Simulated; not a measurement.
**NbN: stress in a strained cell**

Aim: deform NbN (zz strain of +1 %) and compute stress, forces and field gradients with LAPW, PAW and all-electron datasets made for the crystal.

Method: DFT LDA, scalar-relativistic.

## Step 1: The structure to begin with

It takes space group P6_3/mmc (No. 194, hexagonal). Conventional cell: a = 2.967 Å, b = 2.967 Å, c = 5.538 Å, α = 90.00°, β = 90.00°, γ = 120.00°. Nb (site symmetry -6m2) has 6 N at 2.20 Å as nearest neighbours. Around N (site symmetry -3m) lie 6 Nb at 2.20 Å.

As a file:

```
CELL_PARAMETERS angstrom
2.96700 0.00000 0.00000
-1.48350 2.56950 0.00000
0.00000 0.00000 5.53800
ATOMIC_POSITIONS crystal
Nb 0.33333 0.66667 0.25000
Nb 0.66667 0.33333 0.75000
N 0.00000 0.00000 0.00000
N 0.00000 0.00000 0.50000
```

Atoms are numbered in the order of the input: Nb1, Nb2, N3, N4.

## Step 2: After the deformation

Space group P6_3/mmc before, P6_3/mmc after.

## Step 3: LAPW, all electrons

input.yaml reads:

```yaml
crystal:
  lattice:
    - [2.9670011375, 0.0, 0.0]
    - [-1.4835005688, 2.5694983581, 0.0]
    - [0.0, 0.0, 5.59338]
  atoms:
    - { symbol: Nb, position: [0.3333333333, 0.6666666667, 0.25] }
    - { symbol: Nb, position: [0.6666666667, 0.3333333333, 0.75] }
    - { symbol: "N", position: [0.0, 0.0, 0.0] }
    - { symbol: "N", position: [0.0, 0.0, 0.5] }
kpoints:
  mp_grid: { grid: [13, 13, 6] }
  band_path:
    path:
      - [0.0, 0.0, 0.0]
      - [0.5, 0.0, 0.0]
      - [0.3333333333, 0.3333333333, 0.0]
      - [0.0, 0.0, 0.0]
      - [0.0, 0.0, 0.5]
      - [0.5, 0.0, 0.5]
      - [0.3333333333, 0.3333333333, 0.5]
      - [0.0, 0.0, 0.5]
      - [0.5, 0.0, 0.5]
    npoints: 5
scf:
  occupations: { method: fermi_dirac, width: 0.03 }
hamiltonian:
  xc: lda
  pseudopotentials: { kind: all_electron, lapw: { basis_error: 0.0005 } }
output:
  forces: true
  stress: true
  eigenvalues: true
```

Started as:

```console
$ dft run input.yaml --threads 1 --pin off --max-ram 4096MiB --backend cpu --events-out ev --progress --plain --runs-dir out
```

The log of the run:

```text
LAPW: plane waves up to 9.362 Å⁻¹, error target 5.0e-4 eV per atom; small_component_spin mean_spin; N in spheres of 1.008 Å, 7 of its electrons in bands, Dirac shells []; Nb in spheres of 1.203 Å, 31 of its electrons in bands, Dirac shells []
Engine: dft
Pseudopotentials: kind: all_electron
Pseudopotential: Nb, LAPW, valence charge 31, Koelling and Harmon's equation, gaussian nucleus
Pseudopotential: N, LAPW, valence charge 7, Koelling and Harmon's equation, gaussian nucleus
Functional definition: SPW92
  exchange = slater_x
  correlation = pw_c
Crystal: 4 atoms, lattice volume = 42.642 Å³
Basis set: ecut = 333.9494107342423 eV, 623 PW (Γ), exchange–correlation at level 2
Bands: 46, of which v1, the nominal top of the filled ones, is band 38 counted from 1 (37 counted from 0)
Symmetry: 24 space group operations
Space group: P63/mmc (ITA 194), of the structure as read, at distance tolerance 3.5e-5 Å
k-points: 84 of 1014
Non-local potential: Nb, projectors of the file, none
Non-local potential: N, projectors of the file, none
Initial density: superposition of atomic densities (chi_scale 0.1, normalization cell, long waves kept (reshape's long-wave potential 0.00 eV rms))
Initial wavefunctions: plane waves of lowest kinetic energy (no species holds an atomic orbital)
Functional: x = slater, c = lda
iter 1 solved again at ethr=1.71e-2 eV; its pass at ethr=1.00e-1 eV (dr2=1.30e1 eV) is discarded
SCF iter   1: F=—  HF=-210644.107323 eV  |F-HF|=—  |Δ(HF+E_count)|=         —  Δρ=1.59e-1  dr2=1.30e1  ethr=1.71e-2  ⟨swp⟩=2.0  Hψ=25554  notcnv=0
preconditioner: auto → Kerker (q_TF=auto, 3.004 Å⁻¹)  [metal: Δε(μ)=0.033 eV  Ē_g=20.064 eV  σ=0.030 eV  W_gap=0.26  n_scr=22 (ndim 8)  ℏωp=32.2 eV  f_vac=0.000  D(μ)=0.78/eV (n_scr^D=2)]
iter 2 solved again at ethr=3.07e-4 eV; its pass at ethr=1.71e-2 eV (dr2=2.33e-1 eV) is discarded
SCF iter   2: F=—  HF=-210638.385982 eV  |F-HF|=—  |Δ(HF+E_count)|=    5.72e0  Δρ=2.78e-2  dr2=2.33e-1  ethr=3.07e-4  ⟨swp⟩=2.1  Hψ=19336  notcnv=0
preconditioner: auto → Resta (q_TF=auto, 3.004 Å⁻¹)  ε∞=7.5  [insulator: Δε(μ)=0.079 eV  Ē_g=9.992 eV  σ=0.030 eV  W_gap=0.57  n_scr=22 (ndim 8)  ℏωp=25.4 eV  f_vac=0.000  D(μ)=0.75/eV (n_scr^D=2)  ε∞_Penn≈7.5]
SCF iter   3: F=—  HF=-210638.034336 eV  |F-HF|=—  |Δ(HF+E_count)|=   3.52e-1  Δρ=3.76e-2  dr2=8.03e-1  ethr=3.06e-4  ⟨swp⟩=3.0  Hψ=13014  notcnv=0
SCF iter   4: F=—  HF=-210637.878376 eV  |F-HF|=—  |Δ(HF+E_count)|=         —  Δρ=6.43e-3  dr2=8.08e-3  ethr=3.06e-4  ⟨swp⟩=2.0  Hψ=12068  notcnv=0
the basis was enlarged: its passes take 583.4 KiB over the memory plan, 1 of 1 planned eigensolver slots
SCF iter   5: F=—  HF=-210637.866080 eV  |F-HF|=—  |Δ(HF+E_count)|=   1.23e-2  Δρ=1.84e-3  dr2=1.50e-3  ethr=1.06e-5  ⟨swp⟩=3.0  Hψ=12590  notcnv=0
SCF iter   6: F=—  HF=-210637.865070 eV  |F-HF|=—  |Δ(HF+E_count)|=   1.01e-3  Δρ=5.18e-4  dr2=1.54e-4  ethr=1.97e-6  ⟨swp⟩=2.0  Hψ=11771  notcnv=0
SCF iter   7: F=—  HF=-210637.865030 eV  |F-HF|=—  |Δ(HF+E_count)|=   4.04e-5  Δρ=2.29e-4  dr2=2.82e-5  ethr=2.02e-7  ⟨swp⟩=2.0  Hψ=11771  notcnv=0
SCF iter   8: F=—  HF=-210637.865023 eV  |F-HF|=—  |Δ(HF+E_count)|=   6.98e-6  Δρ=6.37e-5  dr2=2.10e-6  ethr=3.71e-8  ⟨swp⟩=2.0  Hψ=11771  notcnv=0
SCF iter   9: F=-210637.865022 eV  HF=-210637.865022 eV  |F-HF|=3.38e-8  |Δ(HF+E_count)|=   7.64e-7  Δρ=8.96e-6  dr2=3.60e-8  ethr=2.77e-9  ⟨swp⟩=2.0  Hψ=11771  notcnv=0
SCF 1 converged in 9 iterations: F = -210637.865022 eV  dr2 = 3.60e-8
NSCF: frozen V_eff on 41 k-points
SCF converged after 9 iterations
Free energy (F): -210637.865022 eV
Harris-Foulkes:  -210637.865022 eV  (|F-HF|=3.38e-8)
Internal energy: -210637.863192 eV  (E = F + TS)
E sigma→0 (E₀):  -210637.864107 eV
Entropy (-TS):   -0.001830 eV (-0.458 meV/atom)
Fermi energy:    21.621264 eV
--- Per-component energies (eV) ---
  E_band       = -10339.069727
  E_kinetic    = 217732.701883
  E_xc         = -6614.147760
  E_electrostatic = -421756.417315  (all electrons and nuclei)
  E_smearing   = -0.001830  (= −TS)
  E_closure    = 0.000000  (closes the sum)
  E_atoms      = -210591.618567  (free atoms, spherical and without spin; not in F)
  Σ components = -210637.865022   (vs F -210637.865022, Δ=0.00e0)
  Basis errors (estimates in eV, not in F): energy 1.7e-4 per atom: plane waves 1.5e-4 (8.4e-5 summed), levels above the bands 4.4e-55, relativity 9.9e-9, radial functions 1.7e-5, core shells 2.7e-11; eigenvalues (radial functions only) 1.5e-6; not estimated: angular momenta, meshes, grids; target (lapw.basis_error) 5.0e-4; muffin-tin radii N 1.008 Å, Nb 1.203 Å
--- Forces (eV/Å), atoms counted from 1 ---
  atom   1  Nb     0.00000000    -0.00000000     0.00000000
  atom   2  Nb     0.00000000     0.00000000    -0.00000000
  atom   3  N      0.00000000    -0.00000000    -0.00000000
  atom   4  N     -0.00000000     0.00000000     0.00000000
  max |Σ_I F_I| component: 1.39e-17 eV/Å
--- Stress (GPa, compression-positive) ---
      -10.507076      -0.000000       0.000000
       -0.000000     -10.507076       0.000000
        0.000000       0.000000     -16.567517
  P = ⅓ Tr σ = -12.5272 GPa (-125.272 kbar)
--- Band table (eV; the first three rows and the last of 84) ---
  k-point 0: bands = ["-413.3499", "-413.3499", "-352.7236", "-352.7236", "-321.9788", "-321.9788", "-321.9614", "-321.9614", "-321.9614", "-321.9614", "-172.2420", "-172.2420", "-172.2420", "-172.2420", "-172.2102", "-172.2102", "-172.2102", "-172.2102", "-172.2101", "-172.2101", "-34.2363", "-34.1617", "-10.9891", "-10.1987", "-9.8080", "-9.8080", "-9.7727", "-9.7727", "4.4834", "6.9940", "12.8958", "16.5539", "16.5539", "17.6361", "17.6361", "18.6976", "18.8486", "20.5851", "20.5851", "21.9906", "21.9906", "22.2574", "24.2802", "25.0486", "25.0486", "26.3028"]
  k-point 1: bands = ["-413.3499", "-413.3499", "-352.7236", "-352.7236", "-321.9788", "-321.9788", "-321.9614", "-321.9614", "-321.9614", "-321.9614", "-172.2420", "-172.2420", "-172.2420", "-172.2420", "-172.2102", "-172.2102", "-172.2102", "-172.2102", "-172.2101", "-172.2101", "-34.2313", "-34.1667", "-10.9395", "-10.2555", "-9.8057", "-9.8057", "-9.7750", "-9.7750", "4.6241", "6.7750", "13.1891", "16.5823", "16.5823", "17.4799", "17.4799", "17.5237", "19.8934", "20.8802", "20.8802", "22.1353", "22.1353", "22.2034", "24.4817", "24.8395", "24.8395", "25.9710"]
  k-point 2: bands = ["-413.3499", "-413.3499", "-352.7236", "-352.7236", "-321.9788", "-321.9788", "-321.9614", "-321.9614", "-321.9614", "-321.9614", "-172.2420", "-172.2420", "-172.2420", "-172.2420", "-172.2102", "-172.2102", "-172.2102", "-172.2102", "-172.2101", "-172.2101", "-34.2178", "-34.1805", "-10.8019", "-10.4074", "-9.7992", "-9.7992", "-9.7815", "-9.7815", "5.0200", "6.2379", "13.9599", "16.2430", "16.6811", "16.6811", "17.1636", "17.1636", "20.8234", "21.5685", "21.5685", "21.9928", "22.4195", "22.4195", "24.4237", "24.4237", "25.0139", "25.2073"]
  k-point 83: bands = ["-413.3499", "-413.3499", "-352.7236", "-352.7236", "-321.9788", "-321.9788", "-321.9614", "-321.9614", "-321.9614", "-321.9614", "-172.2420", "-172.2420", "-172.2420", "-172.2420", "-172.2101", "-172.2101", "-172.2101", "-172.2101", "-172.2101", "-172.2101", "-34.0314", "-34.0314", "-10.6860", "-10.6860", "-10.5230", "-10.5230", "-10.2099", "-10.2099", "6.3654", "6.3654", "13.8163", "13.8163", "15.5756", "15.5756", "16.7116", "16.7116", "20.9448", "20.9448", "23.4614", "23.4614", "25.0178", "25.0178", "25.1319", "25.1319", "26.6385", "26.6385"]
```

It took 43 s on 1 thread of Intel Xeon Platinum 8488C (Sapphire Rapids), shared host; peak memory 0.72 GiB.

Read from it: pressure -12.53 GPa; no gap.

## Step 4: PAW on the default files

input.yaml reads:

```yaml
crystal:
  lattice:
    - [2.9670011375, 0.0, 0.0]
    - [-1.4835005688, 2.5694983581, 0.0]
    - [0.0, 0.0, 5.59338]
  atoms:
    - { symbol: Nb, position: [0.3333333333, 0.6666666667, 0.25] }
    - { symbol: Nb, position: [0.6666666667, 0.3333333333, 0.75] }
    - { symbol: "N", position: [0.0, 0.0, 0.0] }
    - { symbol: "N", position: [0.0, 0.0, 0.5] }
kpoints:
  mp_grid: { grid: [13, 13, 6] }
scf:
  occupations: { method: fermi_dirac, width: 0.03 }
hamiltonian:
  xc: lda
  pseudopotentials: { kind: paw }
output:
  forces: true
  stress: true
  eigenvalues: true
  efg: { contact_densities: true }
  write_density: true
  write_potential: true
  elf: true
  volumetric_format: npy
```

Started as:

```console
$ dft run input.yaml --threads 1 --pin off --max-ram 4096MiB --backend cpu --events-out ev --progress --plain --runs-dir out
```

The log of the run:

```text
Nb: output.efg is read without spin–orbit coupling, which moves field gradients at and beside such atoms by some per cent and up to a factor of two; PAW files take it under magnetization.noncollinear and magnetization.spin_orbit
[... 1 set-up line as earlier in the session ...]
Pseudopotentials: kind: paw
Pseudopotential: Nb, paw, valence charge 13, recommended cutoff 420 eV (normal)
Pseudopotential: N, paw, valence charge 5, recommended cutoff 420 eV (normal)
[... 3 set-up lines as earlier in the session ...]
Crystal: 4 atoms, lattice volume = 42.642 Å³
Basis set: ecut = 420 eV, 835 PW (Γ)
Bands: 22, of which v1, the nominal top of the filled ones, is band 18 counted from 1 (17 counted from 0)
[... 2 set-up lines as earlier in the session ...]
k-points: 84 of 1014
Non-local potential: Nb, projectors of the file, l = 0: 3, l = 1: 2, l = 2: 2, l = 3: 1
Non-local potential: N, projectors of the file, l = 0: 2, l = 1: 2, l = 2: 1
PAW form: soft (Blöchl's): semilocal exchange-correlation on the pseudo side does not see the compensation charge
PAW frozen core: Nb, regenerated for the run's functional, and the local potential with it (the file was generated under x = pbe(κ = 0.804, μ = 0.2195149727645171), c = pbe(β = 0.06672455060314922))
PAW frozen core: N, regenerated for the run's functional, and the local potential with it (the file was generated under x = pbe(κ = 0.804, μ = 0.2195149727645171), c = pbe(β = 0.06672455060314922))
PAW one-centre angular grid: Nb, 590 points (default); XC on 64 Gauss nodes
PAW one-centre angular grid: N, 110 points (default); XC on 64 Gauss nodes
Initial density: superposition of atomic densities (neutral atoms: chi_scale 0, normalization atom), corrected by the library's trained network
Initial wavefunctions: pseudopotential atomic-orbital guess
[... 1 set-up line as earlier in the session ...]
SCF iter   1: F=—  HF=-9638.385027 eV  |F-HF|=—  |Δ(HF+E_count)|=         —  Δρ=1.46e-2  dr2=6.71e-2  ethr=1.77e-3  ⟨swp⟩=6.0  Hψ=8525  notcnv=0
preconditioner: auto → none  [insulator: Δε(μ)=0.130 eV  Ē_g=8.931 eV  σ=0.030 eV  W_gap=0.75  n_scr=10 (ndim 8)  ℏωp=25.4 eV  f_vac=0.000  D(μ)=0.52/eV (n_scr^D=2)  ε∞_Penn≈9.1]
SCF iter   2: F=—  HF=-9638.370676 eV  |F-HF|=—  |Δ(HF+E_count)|=   1.44e-2  Δρ=6.11e-3  dr2=5.16e-3  ethr=1.86e-4  ⟨swp⟩=2.5  Hψ=3368  notcnv=0
SCF iter   3: F=—  HF=-9638.369752 eV  |F-HF|=—  |Δ(HF+E_count)|=   9.24e-4  Δρ=2.55e-3  dr2=8.76e-4  ethr=1.43e-5  ⟨swp⟩=2.0  Hψ=2567  notcnv=0
SCF iter   4: F=—  HF=-9638.369668 eV  |F-HF|=—  |Δ(HF+E_count)|=   8.40e-5  Δρ=1.77e-4  dr2=3.83e-6  ethr=2.43e-6  ⟨swp⟩=2.5  Hψ=2840  notcnv=0
SCF iter   5: F=—  HF=-9638.369671 eV  |F-HF|=—  |Δ(HF+E_count)|=   2.67e-6  Δρ=2.35e-5  dr2=9.27e-8  ethr=1.07e-8  ⟨swp⟩=2.4  Hψ=2900  notcnv=0
SCF iter   6: F=-9638.369671 eV  HF=-9638.369671 eV  |F-HF|=1.27e-11  |Δ(HF+E_count)|=   3.09e-9  Δρ=2.99e-6  dr2=8.27e-10  ethr=2.57e-10  ⟨swp⟩=5.6  Hψ=10880  notcnv=0
SCF 1 converged in 6 iterations: F = -9638.369671 eV  dr2 = 8.27e-10
SCF converged after 6 iterations
Free energy (F): -9638.369671 eV
Harris-Foulkes:  -9638.369671 eV  (|F-HF|=1.27e-11)
Internal energy: -9638.367857 eV  (E = F + TS)
E sigma→0 (E₀):  -9638.368764 eV
Entropy (-TS):   -0.001813 eV (-0.453 meV/atom)
Fermi energy:    19.746934 eV
--- Per-component energies (eV) ---
  E_band       = -34.291503
  E_kinetic    = 1055.105665
  E_local      = -1464.039019  (includes V_loc(G=0)·N_el)
  E_nonlocal   = 338.209114
  E_hartree    = 438.596867
  E_xc         = -470.555119
  E_vxc        = -580.906072  (∫ρ·V_xc dr)
  E_paw        = -6164.943490  (= ΣΔE_a)
  E_vpaw       = -259.854659  (= ΣTr[D̂ρ^β])
  E_aug_tail   = 0.000197  (compensation charges beyond the density's cutoff)
  E_ewald      = -3371.753550
  E_core_change = 1.011477  (= ΣΔE_core)
  E_smearing   = -0.001813  (= −TS)
  E_closure    = 0.000000  (closes the sum)
  Σ components = -9638.369671   (vs F -9638.369671, Δ=0.00e0)
--- Forces (eV/Å), atoms counted from 1 ---
  atom   1  Nb     0.00000000     0.00000000    -0.00000000
  atom   2  Nb    -0.00000000    -0.00000000     0.00000000
  atom   3  N      0.00000000    -0.00000000     0.00000000
  atom   4  N      0.00000000     0.00000000     0.00000000
  max |Σ_I F_I| component: 2.78e-17 eV/Å
--- Stress (GPa, compression-positive) ---
      -10.574563      -0.000000       0.000000
       -0.000000     -10.574563       0.000000
        0.000000       0.000000     -16.579453
  P = ⅓ Tr σ = -12.5762 GPa (-125.762 kbar)
--- PAW observables at the nuclei: V_zz in 10²¹ V/m², potentials from the cell's mean, atoms counted from 1 ---
  atom   1  Nb V_zz =    +4.189710   η = 0.0000   by run symmetry: allowed
            electrostatic potential = -6145.584560 V   contact ρ = 538565.909551 e/Å³
  atom   2  Nb V_zz =    +4.189710   η = 0.0000   by run symmetry: allowed
            electrostatic potential = -6145.584560 V   contact ρ = 538565.909551 e/Å³
  atom   3  N  V_zz =    -0.659035   η = 0.0000   by run symmetry: allowed
            electrostatic potential = -525.707187 V   contact ρ = 1390.504949 e/Å³
  atom   4  N  V_zz =    -0.659035   η = 0.0000   by run symmetry: allowed
            electrostatic potential = -525.707187 V   contact ρ = 1390.504949 e/Å³
--- Band table (eV; the first three rows and the last of 84) ---
  k-point 0: bands = ["-36.1159", "-36.0410", "-12.8727", "-12.0832", "-11.6915", "-11.6915", "-11.6568", "-11.6568", "2.6079", "5.1185", "11.0238", "14.6800", "14.6800", "15.7628", "15.7628", "16.8276", "16.9733", "18.7139", "18.7139", "20.1197", "20.1197", "20.3815"]
  k-point 1: bands = ["-36.1109", "-36.0461", "-12.8232", "-12.1399", "-11.6891", "-11.6891", "-11.6591", "-11.6591", "2.7487", "4.8997", "11.3175", "14.7085", "14.7085", "15.6070", "15.6070", "15.6515", "18.0200", "19.0086", "19.0086", "20.2640", "20.2640", "20.3279"]
  k-point 2: bands = ["-36.0973", "-36.0599", "-12.6857", "-12.2917", "-11.6828", "-11.6828", "-11.6655", "-11.6655", "3.1447", "4.3627", "12.0879", "14.3711", "14.8076", "14.8076", "15.2905", "15.2905", "18.9495", "19.6958", "19.6958", "20.1170", "20.5467", "20.5467"]
  k-point 83: bands = ["-35.9108", "-35.9108", "-12.5686", "-12.5686", "-12.4060", "-12.4060", "-12.0934", "-12.0934", "4.4916", "4.4916", "11.9447", "11.9447", "13.7029", "13.7029", "14.8379", "14.8379", "19.0704", "19.0704", "21.5859", "21.5859", "23.1451", "23.1451"]
```

Run time: 4 s. Hardware: 1 thread of Intel Xeon Platinum 8488C (Sapphire Rapids), shared host; peak memory 0.45 GiB.

This run gives: pressure -12.58 GPa; no gap; Vzz Nb1 4.19 (η = 0.00), N3 -0.66 (η = 0.00) (10²¹ V/m²).

Density in a lattice plane of the grid's cell (edges 2.97 and 5.59 Å, at 0.000 of the third edge), which holds N.

Ten even steps from '0' (0.19 e/Å³) to '9' (3.52 e/Å³):
```
984100000148
542100000124
111000000011
000011211000
000012321000
000011211000
111000000011
542100000124
984100000148
996200000269
984100000148
542100000124
111000000011
000011211000
000012321000
000011211000
111000000011
542100000124
984100000148
996200000269
```
Columns run along the first of these edges and rows up along the second, over one cell in 12 and 20 even steps from the bottom left corner. Atoms in the plane (fractional): N at (0.00, 0.00), N at (0.00, 0.50).

ELF in the same plane.

Ten even steps from '0' (0.00) to '9' (0.79):
```
479952125997
999631113699
886312221368
432234543223
111246764211
432234543223
886312221368
999631113699
479952125997
038973137983
479952125997
999631113699
886312221368
432234543223
111246764211
432234543223
886312221368
999631113699
479952125997
038973137983
```
Columns run along the first of these edges and rows up along the second, over one cell in 12 and 20 even steps from the bottom left corner. Atoms in the plane (fractional): N at (0.00, 0.00), N at (0.00, 0.50).

Both are smooth fields of the valence electrons: close to the nuclei they are not physical.

The highest ELF values outside the cores: 0.81 in the shell around N, 0.7 Å from N; 0.68 between the atoms, 1.7 Å from Nb.

(Continued in part 2 of 2.)
